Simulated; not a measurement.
# C4H10Si: a spread of methods and bases, part 2 of 2

Gaussian basis; the settings change from run to run. Earlier steps stand in the parts before.

## 9. revPBE0/cc-pVTZ-DK

in.yaml

```yaml
crystal:
  periodic: [false, false, false]
  atoms:
    - {symbol: C, position_ang: [0.108945, 1.057262, 1.645123]}
    - {symbol: C, position_ang: [-0.202093, 0.288210, 0.602313]}
    - {symbol: Si, position_ang: [-1.624441, 0.798679, -0.501362]}
    - {symbol: C, position_ang: [0.553519, -0.977607, 0.305704]}
    - {symbol: C, position_ang: [1.257759, -0.957659, -1.046126]}
    - {symbol: H, position_ang: [0.923060, 0.796441, 2.319326]}
    - {symbol: H, position_ang: [-0.431204, 1.970481, 1.873248]}
    - {symbol: H, position_ang: [-2.588704, -0.327219, -0.649061]}
    - {symbol: H, position_ang: [-2.314613, 1.968318, 0.101631]}
    - {symbol: H, position_ang: [-1.166284, 1.167783, -1.868858]}
    - {symbol: H, position_ang: [1.284918, -1.153912, 1.101766]}
    - {symbol: H, position_ang: [-0.143553, -1.824146, 0.329402]}
    - {symbol: H, position_ang: [1.968935, -0.130389, -1.102353]}
    - {symbol: H, position_ang: [1.803977, -1.888509, -1.212984]}
    - {symbol: H, position_ang: [0.547879, -0.838633, -1.868571]}
basis:
  gaussian: {orbitals: cc-pVTZ-DK}
hamiltonian: {xc: {name: revPBE0}}
output: {forces: true}
```

The run is started by

```
> dft run in.yaml --threads 4 --pin off --events-out ev --progress --plain --max-ram 10444MiB
```

Log:

```text
Functional definition: revPBE0
  name "revPBE0"
  cite "Zhang & Yang, Phys. Rev. Lett. 80, 890 (1998) doi:10.1103/PhysRevLett.80.890"
  cite "Adamo & Barone, J. Chem. Phys. 110, 6158 (1999) doi:10.1063/1.478522"
  cite "Perdew, Burke & Ernzerhof, Phys. Rev. Lett. 77, 3865 (1996) doi:10.1103/PhysRevLett.77.3865"
  parameter a = 0.25
  parameter kappa = 1.245
  parameter beta = 0.06672455060314922
  exchange = (1 - a)*pbe_x(kappa = kappa, mu = beta*pi^2/3) + a*exact_x
  correlation = pbe_c(beta = beta)
1581 factors; their error is unknown
mean field evaluation 1: about -12196.4362 eV, gradient 5.9e1 eV
mean field evaluation 2: about -12192.7472 eV, gradient 6.8e1 eV
mean field evaluation 4: about -12204.7831 eV, gradient 5.6e0 eV
mean field evaluation 8: about -12204.8566 eV, gradient 5.5e-2 eV
mean field evaluation 16: about -12204.8737 eV, gradient 4.0e-5 eV
mean field -12204.87365984 eV, -448.5208342387 hartree, gradient 4.0e-5 eV, S^2 0.000000; 0 other end points of the search recorded, 0 dependent functions left out
the calculation of the forces begins
reference -12204.87370341 eV, -448.5208358397 hartree; 24, 24 occupied and 270, 270 virtual orbitals, 1581 factors
Total energy: -12204.87370341 eV, -448.5208358397 hartree
Relativity: scalar
Atom 0 at     0.108945     1.057262     1.645123 Å, force     0.035909     0.094640     0.132066 eV/Å
Atom 1 at    -0.202093     0.288210     0.602313 Å, force     0.028349    -0.000408     0.049104 eV/Å
Atom 2 at    -1.624441     0.798679    -0.501362 Å, force    -0.125221     0.055190    -0.071743 eV/Å
Atom 3 at     0.553519    -0.977607     0.305704 Å, force     0.017662    -0.136335     0.100504 eV/Å
Atom 4 at     1.257759    -0.957659    -1.046126 Å, force     0.086558    -0.020042    -0.141586 eV/Å
Atom 5 at     0.923060     0.796441     2.319326 Å, force    -0.006596     0.015586     0.006833 eV/Å
Atom 6 at    -0.431204     1.970481     1.873248 Å, force     0.013013    -0.004811     0.010716 eV/Å
Atom 7 at    -2.588704    -0.327219    -0.649061 Å, force    -0.056120    -0.043103    -0.011097 eV/Å
Atom 8 at    -2.314613     1.968318     0.101631 Å, force    -0.043522     0.051041     0.013611 eV/Å
Atom 9 at    -1.166284     1.167783    -1.868858 Å, force     0.005216     0.026085    -0.062838 eV/Å
Atom 10 at     1.284918    -1.153912     1.101766 Å, force    -0.005549    -0.011791    -0.012470 eV/Å
Atom 11 at    -0.143553    -1.824146     0.329402 Å, force     0.012136    -0.003436     0.004468 eV/Å
Atom 12 at     1.968935    -0.130389    -1.102353 Å, force     0.007820    -0.010254    -0.010161 eV/Å
Atom 13 at     1.803977    -1.888509    -1.212984 Å, force     0.005953    -0.000984    -0.006726 eV/Å
Atom 14 at     0.547879    -0.838633    -1.868571 Å, force     0.024392    -0.011380    -0.000683 eV/Å
Dipole moment:     0.148489    -0.087018     0.066171 e Å
```

Run time: 4 s. Hardware: 4 threads of Intel Xeon Platinum 8488C, shared host; peak memory 1 GiB.

Largest force 0.170 eV/Å, dipole 0.89 D.

## 10. B3LYP/aug-cc-pVTZ

Options: D4 dispersion, the search for lower states set to light.

Edit in.yaml of step 9 so:

```diff
@@ -19,4 +19,5 @@
 basis:
-  gaussian: {orbitals: cc-pVTZ-DK}
-hamiltonian: {xc: {name: revPBE0}}
+  gaussian: {orbitals: aug-cc-pVTZ}
+hamiltonian: {xc: {name: B3LYP}, dispersion: d4}
+scf: {lower_state_search: light}
 output: {forces: true}
```

Launched as before.

Log:

```text
Functional definition: B3LYP
  name "B3LYP"
  cite "Stephens, Devlin, Chabalowski & Frisch, J. Phys. Chem. 98, 11623 (1994) doi:10.1021/j100096a001"
  cite "Becke, Phys. Rev. A 38, 3098 (1988) doi:10.1103/PhysRevA.38.3098"
  cite "Lee, Yang & Parr, Phys. Rev. B 37, 785 (1988) doi:10.1103/PhysRevB.37.785"
  cite "Vosko, Wilk & Nusair, Can. J. Phys. 58, 1200 (1980) doi:10.1139/p80-159"
  parameter a0 = 0.2
  parameter ax = 0.72
  parameter ac = 0.81
  exchange = (1 - a0 - ax)*slater_x + ax*b88_x + a0*exact_x
  correlation = (1 - ac)*vwn_rpa_c + ac*lyp_c
1774 factors; their error is unknown
mean field evaluation 1: about -12176.6272 eV, gradient 7.7e1 eV
mean field evaluation 2: about -12159.1724 eV, gradient 1.1e2 eV
mean field evaluation 4: about -12190.5966 eV, gradient 1.2e1 eV
mean field evaluation 8: about -12190.9247 eV, gradient 1.8e-1 eV
mean field evaluation 16: about -12190.9314 eV, gradient 5.3e-4 eV
mean field -12190.93136759 eV, -448.0084644488 hartree, gradient 3.1e-5 eV, S^2 0.000000; 0 other end points of the search recorded, 0 dependent functions left out
the calculation of the forces begins
reference -12190.93174347 eV, -448.0084782621 hartree; 24, 24 occupied and 440, 440 virtual orbitals, 1774 factors
Total energy: -12191.45274991 eV, -448.0276248958 hartree
Atom 0 at     0.108945     1.057262     1.645123 Å, force     0.045169     0.070226     0.109779 eV/Å
Atom 1 at    -0.202093     0.288210     0.602313 Å, force    -0.004700     0.086493     0.091156 eV/Å
Atom 2 at    -1.624441     0.798679    -0.501362 Å, force    -0.159298     0.058185    -0.116155 eV/Å
Atom 3 at     0.553519    -0.977607     0.305704 Å, force    -0.013370    -0.170867     0.183030 eV/Å
Atom 4 at     1.257759    -0.957659    -1.046126 Å, force     0.115670    -0.015491    -0.221903 eV/Å
Atom 5 at     0.923060     0.796441     2.319326 Å, force    -0.064986     0.034798    -0.040774 eV/Å
Atom 6 at    -0.431204     1.970481     1.873248 Å, force     0.057656    -0.071934    -0.002074 eV/Å
Atom 7 at    -2.588704    -0.327219    -0.649061 Å, force     0.025379     0.032992    -0.000840 eV/Å
Atom 8 at    -2.314613     1.968318     0.101631 Å, force     0.013799    -0.038393    -0.029134 eV/Å
Atom 9 at    -1.166284     1.167783    -1.868858 Å, force    -0.019464    -0.011857     0.041758 eV/Å
Atom 10 at     1.284918    -1.153912     1.101766 Å, force    -0.041054    -0.005058    -0.052661 eV/Å
Atom 11 at    -0.143553    -1.824146     0.329402 Å, force     0.045764     0.037606     0.000355 eV/Å
Atom 12 at     1.968935    -0.130389    -1.102353 Å, force    -0.031658    -0.044374    -0.004306 eV/Å
Atom 13 at     1.803977    -1.888509    -1.212984 Å, force    -0.023580     0.049965     0.000585 eV/Å
Atom 14 at     0.547879    -0.838633    -1.868571 Å, force     0.054673    -0.012291     0.041183 eV/Å
Dipole moment:     0.140467    -0.088126     0.057254 e Å
```

It took 11 s on 4 threads of Intel Xeon Platinum 8488C, shared host; peak memory 2.5 GiB.

Largest force 0.251 eV/Å, dipole 0.84 D.

## 11. All runs side by side

```csv
level,charge,multiplicity,geometry,functions,energy (eV),time
BHLYP/def2-TZVPD,-1,2,shaken,281,-12174.779,31 s
PBE0/STO-3G,0,1,scaled,39,-12036.839,0.25 s
CAM-B3LYP/ANO-RCC-VTZP,0,1,"relaxed, point charge",294,-12206.205,16 s
PBE-QIDH/pcseg-2,-1,2,relaxed,294,-12193.139,34 s
wB97/def2-SVPD,0,1,relaxed,184,-12181.688,3.6 s
SPW92/6-31G,0,1,"relaxed, point charge",69,-12112.622,0.4 s
CAM-B3LYP/def2-TZVPD,0,1,relaxed,281,-12187.822,5.5 s
revPBE0/cc-pVTZ-DK,0,1,relaxed,294,-12204.874,4 s
B3LYP/aug-cc-pVTZ,0,1,relaxed,464,-12191.453,11 s
```

## 12. What came out

This closing draws on all 2 parts.

```
                                         quantity                   value
                                             runs                       9
                                         quickest     PBE0/STO-3G, 0.25 s
                                          slowest  PBE-QIDH/pcseg-2, 34 s
spread of total energies, same state and geometry                 23.2 eV
                  dipole, same state and geometry          0.84 to 0.89 D
```

What this shows: Run time spans a factor of 134, from PBE0/STO-3G to PBE-QIDH/pcseg-2. The jobs differ in tasks and options as well as level. The totals spread over 23 eV; they can't be compared across methods or bases. Some of these runs are scalar-relativistic and others not, which shifts the totals of all-electron atoms past neon by eV; core potentials, where a basis has them, take the core out of the total altogether. At the PBE0-D4/def2-TZVP geometry and in the same state, runs without warnings or point charges leave forces up to 0.25 eV/Å (B3LYP/aug-cc-pVTZ).
